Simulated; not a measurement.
# CaGe4: one candidate of a structure search, part 2 of 2

Aim: relax a trial structure of CaGe4 and see where it ends.

DFT PBE, scalar-relativistic, plane waves, PAW. The steps go on from the part before.

## (4) Full relaxation

The end of the coarse run is made exact in the group found at a tolerance of 0.06 Å and reduced to its primitive cell.

File input.yaml:

```yaml
crystal:
  lattice:
    - [-3.4838174955, 3.4838174955, 2.5505299903]
    - [3.4838174955, -3.4838174955, 2.5505299903]
    - [3.4838174955, 3.4838174955, -2.5505299903]
  atoms:
    - { symbol: Ca, position: [0.0, 0.0, 0.0] }
    - { symbol: Ge, position: [0.6915201154, 0.6915201154, 0.3830402309] }
    - { symbol: Ge, position: [0.3084798846, 0.3084798846, 0.6169597691] }
    - { symbol: Ge, position: [0.3084798846, 0.6915201154, 0.0] }
    - { symbol: Ge, position: [0.6915201154, 0.3084798846, 0.0] }
basis:
  ecutwfc: 420
kpoints:
  mp_grid: { grid: [10, 10, 10] }
hamiltonian:
  xc: pbe
scf:
  occupations: { method: gaussian, width: 0.1 }
output:
  forces: true
  stress: true
  eigenvalues: true
  write_density: true
  write_potential: true
  elf: true
  volumetric_format: npy
relax:
  adjacent_minimum: "off"
  f_tol: 0.01
  max_steps: 80
  cell: { stress_tol: 0.05 }
```

Run with:

```console
> dft run input.yaml --threads 1 --pin off --max-ram 2560MiB --backend cpu --events-out ev --progress --plain --runs-dir out
```

What it wrote:

```text
Warning: RAYON_NUM_THREADS=1 ignored (pool sized by the plan → 1); use --threads N
Engine: dft, x86_64-unknown-linux-gnu
Pseudopotentials: kind: paw
Pseudopotential: Ca, paw, valence charge 10, recommended cutoff 420 eV (normal), Ca.paw
Pseudopotential: Ge, paw, valence charge 14, recommended cutoff 420 eV (normal), Ge.paw
Functional definition: PBE
  parameter kappa = 0.804
  parameter beta = 0.06672455060314922
  exchange = pbe_x(kappa = kappa, mu = beta*pi^2/3)
  correlation = pbe_c(beta = beta)
Crystal: 5 atoms, lattice volume = 123.823 Å³
Basis set: ecut = 420 eV, 2421 PW (Γ), exchange–correlation on 80×80×80 points (8 copies of the dense FFT grid, shifted against one another)
Bands: 40, of which v1, the nominal top of the filled ones, is band 33 counted from 1 (32 counted from 0)
Symmetry: 16 space group operations
Space group: I4/mmm (ITA 139), of the structure as read, at distance tolerance 5.0e-5 Å
k-points: 102 of 1000
Non-local potential: Ca, projectors of the file, l = 0: 3, l = 1: 2, l = 2: 2
Non-local potential: Ge, projectors of the file, l = 0: 2, l = 1: 2, l = 2: 3, l = 3: 1
PAW form: soft (Blöchl's): semilocal exchange-correlation on the pseudo side does not see the compensation charge
PAW one-centre angular grid: Ca, 110 points (default); XC on 64 Gauss nodes
PAW one-centre angular grid: Ge, 590 points (default); XC on 64 Gauss nodes
Initial density: superposition of atomic densities (neutral atoms: chi_scale 0, normalization atom), corrected by the library's trained network
Initial wavefunctions: pseudopotential atomic-orbital guess
Functional: x = pbe(κ = 0.804, μ = 0.2195149727645171), c = pbe(β = 0.06672455060314922)
SCF iter   1: F=—  HF=-18997.223411 eV  |F-HF|=—  |Δ(HF+E_count)|=         —  Δρ=2.19e-3  dr2=7.40e-3  ethr=1.77e-3  ⟨swp⟩=8.4  Hψ=17309  notcnv=0  defer=1
preconditioner: auto → LDOS  [metal: Δε(μ)=0.014 eV  Ē_g=21.150 eV  σ=0.100 eV  W_gap=0.08  n_scr=32 (ndim 8)  ℏωp=26.7 eV  f_vac=0.074  D(μ)=2.27/eV (n_scr^D=16)  β→1.0]
SCF iter   2: F=—  HF=-18997.223047 eV  |F-HF|=—  |Δ(HF+E_count)|=   3.63e-4  Δρ=4.60e-4  dr2=2.26e-4  ethr=1.12e-5  ⟨swp⟩=2.0  Hψ=6133  notcnv=0  defer=2
SCF iter   3: F=—  HF=-18997.223184 eV  |F-HF|=—  |Δ(HF+E_count)|=   1.37e-4  Δρ=1.53e-4  dr2=2.20e-5  ethr=3.43e-7  ⟨swp⟩=2.0  Hψ=7295  notcnv=0  defer=2
SCF iter   4: F=—  HF=-18997.223179 eV  |F-HF|=—  |Δ(HF+E_count)|=   4.73e-6  Δρ=6.12e-5  dr2=4.13e-6  ethr=3.34e-8  ⟨swp⟩=2.0  Hψ=7293  notcnv=0  defer=2
SCF iter   5: F=—  HF=-18997.223176 eV  |F-HF|=—  |Δ(HF+E_count)|=   2.71e-6  Δρ=1.47e-5  dr2=2.74e-7  ethr=6.25e-9  ⟨swp⟩=2.0  Hψ=7180  notcnv=0  defer=2
SCF iter   6: F=-18997.223176 eV  HF=-18997.223176 eV  |F-HF|=1.85e-9  |Δ(HF+E_count)|=   7.68e-9  Δρ=4.32e-6  dr2=1.86e-8  ethr=1.52e-10  ⟨swp⟩=12.7  Hψ=29442  notcnv=0
SCF 1 converged in 6 iterations: F = -18997.223176 eV  dr2 = 1.86e-8
relax step   1: F+E_penalty+E_count = -18997.22317647 eV  Δ(F+E_penalty+E_count) = +0.000e0 eV  max|allowed force component| = 3.361e-2 eV/Å  Δτ_max = 0.0000 Å  P = -0.150 GPa  Ω = 123.823 Å³  (6 SCF iters, dr2 threshold 1.00e-7 eV, accepted)
Crystal: 5 atoms, lattice volume = 123.367 Å³
Basis set: ecut = 420 eV, 2413 PW (Γ), exchange–correlation on 80×80×80 points (8 copies of the dense FFT grid, shifted against one another)
Initial density: handed on by an earlier stage of this run
Initial wavefunctions: those handed on with the density
iter 1 solved again at ethr=8.37e-7 eV; its pass at ethr=3.10e-3 eV (dr2=5.52e-4 eV) is discarded
SCF iter   1: F=—  HF=-18997.226443 eV  |F-HF|=—  |Δ(HF+E_count)|=         —  Δρ=5.38e-4  dr2=4.83e-4  ethr=8.37e-7  ⟨swp⟩=2.3  Hψ=18890  notcnv=0
preconditioner: auto → LDOS  [metal: Δε(μ)=0.007 eV  Ē_g=21.143 eV  σ=0.100 eV  W_gap=0.04  n_scr=34 (ndim 8)  ℏωp=26.7 eV  f_vac=0.076  D(μ)=2.34/eV (n_scr^D=16)  β→1.0]
SCF iter   2: F=—  HF=-18997.226338 eV  |F-HF|=—  |Δ(HF+E_count)|=   1.05e-4  Δρ=2.18e-4  dr2=8.52e-5  ethr=7.32e-7  ⟨swp⟩=2.0  Hψ=7468  notcnv=0
SCF iter   3: F=—  HF=-18997.226328 eV  |F-HF|=—  |Δ(HF+E_count)|=   9.92e-6  Δρ=7.40e-5  dr2=1.23e-5  ethr=1.29e-7  ⟨swp⟩=2.0  Hψ=7364  notcnv=0
SCF iter   4: F=—  HF=-18997.226325 eV  |F-HF|=—  |Δ(HF+E_count)|=   3.85e-6  Δρ=1.97e-5  dr2=7.60e-7  ethr=1.87e-8  ⟨swp⟩=2.0  Hψ=7358  notcnv=0
SCF iter   5: F=-18997.226325 eV  HF=-18997.226325 eV  |F-HF|=7.55e-8  |Δ(HF+E_count)|=   2.64e-8  Δρ=8.07e-6  dr2=5.18e-8  ethr=7.58e-10  ⟨swp⟩=10.2  Hψ=29414  notcnv=0
SCF 2 converged in 5 iterations: F = -18997.226325 eV  dr2 = 5.18e-8
relax step   2: F+E_penalty+E_count = -18997.22632453 eV  Δ(F+E_penalty+E_count) = -3.148e-3 eV  max|allowed force component| = 2.043e-2 eV/Å  Δτ_max = 0.0009 Å  P = -0.017 GPa  Ω = 123.367 Å³  energy of the carried Pulay correction = +5.872e-5 eV  (5 SCF iters, dr2 threshold 5.00e-7 eV, accepted)
Crystal: 5 atoms, lattice volume = 123.425 Å³
iter 1 solved again at ethr=1.01e-7 eV; its pass at ethr=3.10e-3 eV (dr2=6.66e-5 eV) is discarded
SCF iter   1: F=—  HF=-18997.226457 eV  |F-HF|=—  |Δ(HF+E_count)|=         —  Δρ=2.88e-4  dr2=6.80e-5  ethr=1.01e-7  ⟨swp⟩=2.5  Hψ=18613  notcnv=0
preconditioner: auto → LDOS  [metal: Δε(μ)=0.006 eV  Ē_g=21.153 eV  σ=0.100 eV  W_gap=0.04  n_scr=34 (ndim 8)  ℏωp=26.7 eV  f_vac=0.076  D(μ)=2.35/eV (n_scr^D=16)  β→1.0]
SCF iter   2: F=—  HF=-18997.226441 eV  |F-HF|=—  |Δ(HF+E_count)|=   1.55e-5  Δρ=4.43e-5  dr2=1.71e-6  ethr=1.01e-7  ⟨swp⟩=2.0  Hψ=5017  notcnv=0
SCF iter   3: F=—  HF=-18997.226440 eV  |F-HF|=—  |Δ(HF+E_count)|=   1.46e-6  Δρ=1.96e-5  dr2=7.42e-7  ethr=2.59e-9  ⟨swp⟩=2.0  Hψ=7479  notcnv=0
SCF iter   4: F=—  HF=-18997.226439 eV  |F-HF|=—  |Δ(HF+E_count)|=   3.91e-7  Δρ=7.46e-6  dr2=5.11e-8  ethr=1.12e-9  ⟨swp⟩=2.0  Hψ=7362  notcnv=0
SCF iter   5: F=-18997.226439 eV  HF=-18997.226439 eV  |F-HF|=8.66e-10  |Δ(HF+E_count)|=   1.86e-8  Δρ=1.69e-6  dr2=3.96e-9  ethr=3.95e-11  ⟨swp⟩=7.4  Hψ=23178  notcnv=0
SCF 3 converged in 5 iterations: F = -18997.226439 eV  dr2 = 3.96e-9
relax step   3: F+E_penalty+E_count = -18997.22643915 eV  Δ(F+E_penalty+E_count) = -1.146e-4 eV  max|allowed force component| = 1.456e-2 eV/Å  Δτ_max = 0.0049 Å  P = +0.033 GPa  Ω = 123.425 Å³  energy of the carried Pulay correction = +5.123e-5 eV  (5 SCF iters, dr2 threshold 2.61e-8 eV, accepted)
Crystal: 5 atoms, lattice volume = 123.432 Å³
iter 1 solved again at ethr=1.83e-8 eV; its pass at ethr=3.10e-3 eV (dr2=1.21e-5 eV) is discarded
SCF iter   1: F=—  HF=-18997.226532 eV  |F-HF|=—  |Δ(HF+E_count)|=         —  Δρ=1.14e-4  dr2=1.25e-5  ethr=1.83e-8  ⟨swp⟩=2.3  Hψ=18047  notcnv=0
preconditioner: auto → LDOS  [metal: Δε(μ)=0.002 eV  Ē_g=21.149 eV  σ=0.100 eV  W_gap=0.01  n_scr=34 (ndim 8)  ℏωp=26.7 eV  f_vac=0.076  D(μ)=2.35/eV (n_scr^D=16)  β→1.0]
SCF iter   2: F=—  HF=-18997.226521 eV  |F-HF|=—  |Δ(HF+E_count)|=   1.10e-5  Δρ=2.65e-5  dr2=9.13e-7  ethr=1.83e-8  ⟨swp⟩=2.0  Hψ=6792  notcnv=0
SCF iter   3: F=—  HF=-18997.226522 eV  |F-HF|=—  |Δ(HF+E_count)|=   3.14e-7  Δρ=1.45e-5  dr2=5.19e-7  ethr=1.38e-9  ⟨swp⟩=2.0  Hψ=7406  notcnv=0
SCF iter   4: F=-18997.226521 eV  HF=-18997.226521 eV  |F-HF|=2.16e-9  |Δ(HF+E_count)|=   2.29e-7  Δρ=2.76e-6  dr2=1.16e-8  ethr=2.01e-11  ⟨swp⟩=6.3  Hψ=26512  notcnv=0
SCF 4 converged in 4 iterations: F = -18997.226521 eV  dr2 = 1.16e-8
relax step   4: F+E_penalty+E_count = -18997.22652141 eV  Δ(F+E_penalty+E_count) = -8.226e-5 eV  max|allowed force component| = 1.779e-4 eV/Å  Δτ_max = 0.0020 Å  P = -0.003 GPa  Ω = 123.432 Å³  energy of the carried Pulay correction = +5.030e-5 eV  (4 SCF iters, dr2 threshold 1.33e-8 eV, accepted)
Initial wavefunctions: pseudopotential atomic-orbital guess (no wavefunctions were taken with the density)
iter 1 solved again at ethr=5.43e-7 eV; its pass at ethr=3.10e-3 eV (dr2=3.58e-4 eV) is discarded
SCF iter   1: F=—  HF=-18997.219441 eV  |F-HF|=—  |Δ(HF+E_count)|=         —  Δρ=4.87e-4  dr2=1.01e-5  ethr=5.43e-7  ⟨swp⟩=3.0  Hψ=26304  notcnv=0
preconditioner: auto → LDOS  [metal: Δε(μ)=0.001 eV  Ē_g=21.150 eV  σ=0.100 eV  W_gap=0.00  n_scr=34 (ndim 8)  ℏωp=26.7 eV  f_vac=0.076  D(μ)=2.35/eV (n_scr^D=16)  β→1.0]
SCF iter   2: F=—  HF=-18997.226479 eV  |F-HF|=—  |Δ(HF+E_count)|=   7.04e-3  Δρ=3.13e-5  dr2=4.57e-6  ethr=1.53e-8  ⟨swp⟩=3.0  Hψ=5860  notcnv=0
SCF iter   3: F=—  HF=-18997.226470 eV  |F-HF|=—  |Δ(HF+E_count)|=   8.91e-6  Δρ=2.43e-5  dr2=5.07e-7  ethr=6.92e-9  ⟨swp⟩=3.0  Hψ=7256  notcnv=0
SCF iter   4: F=—  HF=-18997.226480 eV  |F-HF|=—  |Δ(HF+E_count)|=   1.05e-5  Δρ=9.14e-6  dr2=1.84e-7  ethr=7.68e-10  ⟨swp⟩=2.0  Hψ=7372  notcnv=0
SCF iter   5: F=—  HF=-18997.226481 eV  |F-HF|=—  |Δ(HF+E_count)|=   2.38e-7  Δρ=2.22e-6  dr2=3.88e-9  ethr=2.79e-10  ⟨swp⟩=2.0  Hψ=7366  notcnv=0
SCF iter   6: F=—  HF=-18997.226481 eV  |F-HF|=—  |Δ(HF+E_count)|=   1.00e-8  Δρ=5.16e-7  dr2=3.04e-10  ethr=5.88e-12  ⟨swp⟩=2.0  Hψ=7368  notcnv=0
SCF iter   7: F=-18997.226481 eV  HF=-18997.226481 eV  |F-HF|=1.09e-11  |Δ(HF+E_count)|=  1.82e-10  Δρ=1.20e-7  dr2=2.37e-11  ethr=1.00e-12  ⟨swp⟩=6.2  Hψ=19015  notcnv=0
SCF 5 converged in 7 iterations: F = -18997.226481 eV  dr2 = 2.37e-11
relax step   5: F+E_penalty+E_count = -18997.22648075 eV  Δ(F+E_penalty+E_count) = +4.067e-5 eV  max|allowed force component| = 1.903e-4 eV/Å  Δτ_max = 0.0000 Å  P = -0.003 GPa  Ω = 123.432 Å³  stress off target by 5.47e-3 GPa  SCF on the basis re-selected at this cell (its energy is not comparable with the rows above)  (7 SCF iters)
basis re-selected at this cell: Δ(F+E_penalty+E_count) = +4.067e-5 eV, ΔP = +0.000 GPa vs the last step (what re-selecting the basis moved, of the pressure what is left beyond the Pulay correction that the steps carried, after the strain that the cell walked since its last selection, with what the two solves' SCF thresholds leave and, on support functions, any second-order correction that the steps lacked; it is no measure of the basis error at this ecutwfc). This SCF's stress stands 5.47e-3 GPa from its target on what of the cell is left free (relax.cell.stress_tol is 5.00e-2 GPa) and its largest allowed force component is 1.90e-4 eV/Å (relax.f_tol is 1.00e-2 eV/Å): within both
SCF converged after 7 iterations
Free energy (F): -18997.226481 eV
Harris-Foulkes:  -18997.226481 eV  (|F-HF|=1.09e-11)
Internal energy: -18997.214723 eV  (E = F + TS)
E sigma→0 (E₀):  -18997.220602 eV
Entropy (-TS):   -0.011758 eV (-2.352 meV/atom)
Fermi energy:    7.767829 eV
--- Per-component energies (eV) ---
  E_band       = -760.638079
  E_kinetic    = 720.827725
  E_local      = -10848.803595  (includes V_loc(G=0)·N_el)
  E_nonlocal   = 1729.680752
  E_hartree    = 4683.988436
  E_xc         = -438.831746
  E_vxc        = -428.377752  (∫ρ·V_xc dr)
  E_paw        = -8929.945529  (= ΣΔE_a)
  E_vpaw       = -1301.943442  (= ΣTr[D̂ρ^β])
  E_aug_tail   = 0.001160  (compensation charges beyond the density's cutoff)
  E_ewald      = -5914.131926
  E_smearing   = -0.011758  (= −TS)
  E_closure    = 0.000000  (closes the sum)
  Σ components = -18997.226481   (vs F -18997.226481, Δ=0.00e0)
--- Forces (eV/Å), atoms counted from 1 ---
  atom   1  Ca    -0.00000000     0.00000000    -0.00000000
  atom   2  Ge    -0.00019025    -0.00019025     0.00000000
  atom   3  Ge     0.00019025     0.00019025     0.00000000
  atom   4  Ge    -0.00019025     0.00019025     0.00000000
  atom   5  Ge     0.00019025    -0.00019025    -0.00000000
  max |Σ_I F_I| component: 2.37e-30 eV/Å
--- Stress (GPa, compression-positive) ---
       -0.002046       0.000000      -0.000000
        0.000000      -0.002046       0.000000
        0.000000       0.000000      -0.005473
  P = ⅓ Tr σ = -0.0032 GPa (-0.032 kbar)
--- Band table (eV; the first three rows and the last of 102) ---
  k-point 0: bands = ["-33.1365", "-16.7048", "-16.6766", "-16.6697", "-16.6455", "-16.6455", "-16.6353", "-16.6300", "-16.6300", "-16.6168", "-16.6153", "-16.6144", "-16.5869", "-16.5869", "-16.5747", "-16.5747", "-16.5509", "-16.5386", "-16.5386", "-16.5208", "-16.4813", "-14.2363", "-14.1811", "-14.1811", "-3.5472", "0.2036", "1.4344", "1.4344", "4.5311", "5.0714", "5.0714", "6.7256", "6.7256", "6.9654", "8.4344", "10.3359", "10.3359", "10.5952", "11.8977", "12.0452"]
  k-point 1: bands = ["-33.1365", "-16.7041", "-16.6766", "-16.6690", "-16.6527", "-16.6452", "-16.6321", "-16.6308", "-16.6275", "-16.6162", "-16.6154", "-16.6139", "-16.5870", "-16.5857", "-16.5747", "-16.5732", "-16.5516", "-16.5397", "-16.5387", "-16.5214", "-16.4818", "-14.2368", "-14.1822", "-14.1810", "-3.4975", "-0.0217", "1.4406", "1.5543", "4.7264", "5.0580", "5.0670", "6.4827", "6.6405", "7.2346", "8.4989", "9.8781", "9.9931", "11.1720", "12.0598", "12.2140"]
  k-point 2: bands = ["-33.1365", "-16.7021", "-16.6764", "-16.6669", "-16.6625", "-16.6443", "-16.6368", "-16.6327", "-16.6194", "-16.6151", "-16.6140", "-16.6110", "-16.5871", "-16.5825", "-16.5747", "-16.5706", "-16.5535", "-16.5423", "-16.5389", "-16.5229", "-16.4829", "-14.2380", "-14.1852", "-14.1807", "-3.3526", "-0.4939", "1.4570", "1.7447", "5.0235", "5.0560", "5.2524", "6.2096", "6.4641", "7.5302", "8.6818", "9.3614", "9.5724", "11.8408", "12.1237", "12.4307"]
  k-point 101: bands = ["-33.1363", "-16.6907", "-16.6907", "-16.6782", "-16.6497", "-16.6497", "-16.6472", "-16.6343", "-16.6251", "-16.6245", "-16.5931", "-16.5812", "-16.5812", "-16.5747", "-16.5713", "-16.5713", "-16.5604", "-16.5448", "-16.5448", "-16.5310", "-16.4869", "-14.2460", "-14.1915", "-14.1915", "-1.4609", "-1.4609", "-1.4435", "3.8407", "4.0361", "4.7616", "5.1677", "6.9391", "7.7737", "7.7737", "9.1694", "9.1694", "9.3951", "11.2930", "12.0325", "12.0738"]
--- Relaxed structure (4 steps of the walk, 4 accepted, 1 SCFs on fresh bases) ---
  F+E_penalty+E_count = -18997.22648075 eV   max|allowed force component| = 1.903e-4 eV/Å   (the final SCF, on the basis selected at the relaxed cell)
  cell:  # Å, volume = 123.4322 Å³
    - [-3.4664986726900247, 3.4664986726900247, 2.5679495725642116]
    - [3.4664986726900247, -3.4664986726900247, 2.5679495725642116]
    - [3.4664986726900247, 3.4664986726900247, -2.5679495725642116]
  atoms:
    - { symbol: Ca, position: [-1.867265734590207e-20, -9.336328672951007e-21, -2.800898601885311e-20] }
    - { symbol: Ge, position: [0.6911317193507495, 0.6911317193507495, 0.382263438701499] }
    - { symbol: Ge, position: [0.3088682806492505, 0.3088682806492505, 0.617736561298501] }
    - { symbol: Ge, position: [0.3088682806492505, 0.6911317193507496, 0.0] }
    - { symbol: Ge, position: [0.6911317193507496, 0.3088682806492505, 0.0] }
```

Wall time 4.3 min (1 thread of Intel Xeon at 2.50GHz (Skylake/Cascade Lake), shared host); peak memory 0.67 GiB.

Relaxation path:

```
step  energy from step 1 (eV/cell)  largest force component (eV/Å)  pressure (GPa)  volume (Å³)
   1                        0.0000                          0.0336           -0.15       123.82
   2                       -0.0031                          0.0204           -0.02       123.37
   3                       -0.0033                          0.0146            0.03       123.43
   4                       -0.0033                          0.0002            0.00       123.43
   5                       -0.0033                          0.0002            0.00       123.43
```

Step 1 is the start. Step 5 repeats the geometry before it on a plane-wave basis chosen anew for that cell, so its energy need not be comparable with the rows above.

Lengths and angles in the start's conventional setting:

|  | before | after | change |
| --- | --- | --- | --- |
| a (Å) | 6.968 | 6.933 | -0.5 % |
| b (Å) | 6.968 | 6.933 | -0.5 % |
| c (Å) | 5.101 | 5.136 | +0.7 % |
| volume (Å³/atom) | 24.76 | 24.69 | -0.3 % |
| shortest distance (Å) | 2.669 | 2.650 | -0.7 % |
| space group (0.01 Å) | I4/mmm | I4/mmm | same |

Forces and stress were held to the start's 16 operations: a distortion of lower symmetry was not tested.

Axes a, b and c in the maps are those of this run's conventional cell (a, b, c = 6.933, 6.933, 5.136 Å).

Density in a lattice plane of the grid's cell (edges 6.93 and 6.93 Å, at 0.000 of the third edge), which holds Ca and Ge.

Values in e/Å³, 12 rows by 12 columns:
```
 2.96  1.02  0.12  0.10  0.08  0.04  0.03  0.04  0.08  0.10  0.12  1.02
 0.15  0.12  0.20  0.35  0.35  0.18  0.12  0.18  0.35  0.35  0.20  0.12
 0.05  0.10  0.35  2.61  7.15  0.61  0.30  0.61  7.10  2.58  0.35  0.10
 0.03  0.08  0.35  7.15 30.27  0.87  0.35  0.88 28.68  7.10  0.35  0.08
 0.02  0.04  0.18  0.61  0.87  0.34  0.20  0.34  0.88  0.61  0.18  0.04
 0.01  0.03  0.12  0.30  0.35  0.20  0.12  0.20  0.35  0.30  0.12  0.03
 0.02  0.04  0.18  0.61  0.88  0.34  0.20  0.34  0.87  0.61  0.18  0.04
 0.03  0.08  0.35  7.10 28.68  0.88  0.35  0.87 30.27  7.15  0.35  0.08
 0.05  0.10  0.35  2.58  7.10  0.61  0.30  0.61  7.15  2.61  0.35  0.10
 0.15  0.12  0.20  0.35  0.35  0.18  0.12  0.18  0.35  0.35  0.20  0.12
 2.96  1.02  0.12  0.10  0.08  0.04  0.03  0.04  0.08  0.10  0.12  1.02
 6.93  2.96  0.15  0.05  0.03  0.02  0.01  0.02  0.03  0.05  0.15  2.96
```
Columns run along the first of these edges and rows up along the second, over one cell in 12 and 12 even steps from the bottom left corner. Atoms in the plane (fractional): Ca at (0.00, 0.00), Ge at (0.69, 0.69), Ge at (0.31, 0.31), Ge at (0.69, 0.31), Ge at (0.31, 0.69).

ELF in the same plane.

Ten even steps from '0' (0.02) to '9' (0.85):
```
999500121100000112100599
986213665432123456631268
321157765554445556775112
001587544456765444578510
014775200246864200257741
015654000146864100045651
013654100146764100145631
002454433345554333445420
001356655543234555665310
001357888642124688875310
001356655543234555665310
002454433345554333445420
013654100146764100145631
015654000146864100045651
014775200246864200257741
001587544456765444578510
321157765554445556775112
986213665432123456631268
999500121100000112100599
899700000000000000000799
```
Columns run along the first of these edges and rows up along the second, over one cell in 24 and 20 even steps from the bottom left corner. Atoms in the plane (fractional): Ca at (0.00, 0.00), Ge at (0.69, 0.69), Ge at (0.31, 0.31), Ge at (0.69, 0.31), Ge at (0.31, 0.69).

Both are smooth fields of the valence electrons: close to the nuclei they are not physical.

Outside the cores ELF peaks at 0.73 on the Ge–Ge line, 1.3 Å from Ge; 0.72 on the Ge–Ca line, 1.3 Å from Ge.

## (5) Changing settings: chi_scale 0.3

File input.yaml:

```yaml
crystal:
  lattice:
    - [-3.4664986727, 3.4664986727, 2.5679495726]
    - [3.4664986727, -3.4664986727, 2.5679495726]
    - [3.4664986727, 3.4664986727, -2.5679495726]
  atoms:
    - { symbol: Ca, position: [0.0, 0.0, 0.0] }
    - { symbol: Ge, position: [0.6911317194, 0.6911317194, 0.3822634387] }
    - { symbol: Ge, position: [0.3088682806, 0.3088682806, 0.6177365613] }
    - { symbol: Ge, position: [0.3088682806, 0.6911317194, 0.0] }
    - { symbol: Ge, position: [0.6911317194, 0.3088682806, 0.0] }
basis:
  ecutwfc: 420
kpoints:
  mp_grid: { grid: [10, 10, 10] }
hamiltonian:
  xc: pbe
scf:
  occupations: { method: gaussian, width: 0.1 }
  initial_density: { chi_scale: 0.3 }
output:
  forces: true
  eigenvalues: true
  stress: true
```

Run with:

```console
> dft run input.yaml --threads 1 --pin off --max-ram 2560MiB --backend cpu --events-out ev --progress --plain --runs-dir out
```

What it wrote, shortened:

```text
Warning: RAYON_NUM_THREADS=1 ignored (pool sized by the plan → 1); use --threads N
[...]
Pseudopotentials: kind: paw
Pseudopotential: Ca, paw, valence charge 10, recommended cutoff 420 eV (normal), Ca.paw
Pseudopotential: Ge, paw, valence charge 14, recommended cutoff 420 eV (normal), Ge.paw
Functional definition: PBE
[...]
Crystal: 5 atoms, lattice volume = 123.432 Å³
[...]
  atom   2  Ge    -0.00019205    -0.00019205     0.00000000
  atom   3  Ge     0.00019205     0.00019205     0.00000000
  atom   4  Ge    -0.00019205     0.00019205    -0.00000000
  atom   5  Ge     0.00019205    -0.00019205     0.00000000
[...]
--- Stress (GPa, compression-positive) ---
       -0.002027       0.000000       0.000000
        0.000000      -0.002027      -0.000000
       -0.000000      -0.000000      -0.005446
  P = ⅓ Tr σ = -0.0032 GPa (-0.032 kbar)
--- Band table (eV; the first three rows and the last of 102) ---
[...]
```

Wall time 76 s (1 thread of Intel Xeon at 2.50GHz (Skylake/Cascade Lake), shared host); peak memory 0.62 GiB.

| run | ending | energy change | pressure (GPa) | gap (eV) | force (eV/Å) | cycles | time |
| --- | --- | --- | --- | --- | --- | --- | --- |
| step 4 | converged | 0 | 0.0 | 0.00 | 0.00 | - | 4.3 min |
| variant | converged | 0.0 meV/atom | 0.0 | 0.00 | 0.00 | 11 | 76 s |

Same state: the changed start leaves the energy within 0.5 meV/atom.

## (6) Summary of results

The summary covers parts 1 to 2. Changes of volume or cell count from the first structure of part 1.

| quantity | value |
| --- | --- |
| symmetry at the end (tolerance 0.05 Å) | space group I4/mmm (No. 139) |
| conventional cell | a = 6.933 Å, b = 6.933 Å, c = 5.136 Å, α = 90.00°, β = 90.00°, γ = 90.00° |
| volume | 24.69 Å³/atom |
| energy over the elements | -0.09 eV/atom |
| gap on the mesh | none (metal) |

The space group I4/mmm (No. 139) is kept, and the volume per atom grows by 39.1 % from the first guess. A negative formation energy is needed for stability but isn't enough; other structures and compounds were not set against it here. No finished test with a distortion of lower symmetry is shown, so the end may be a saddle point.
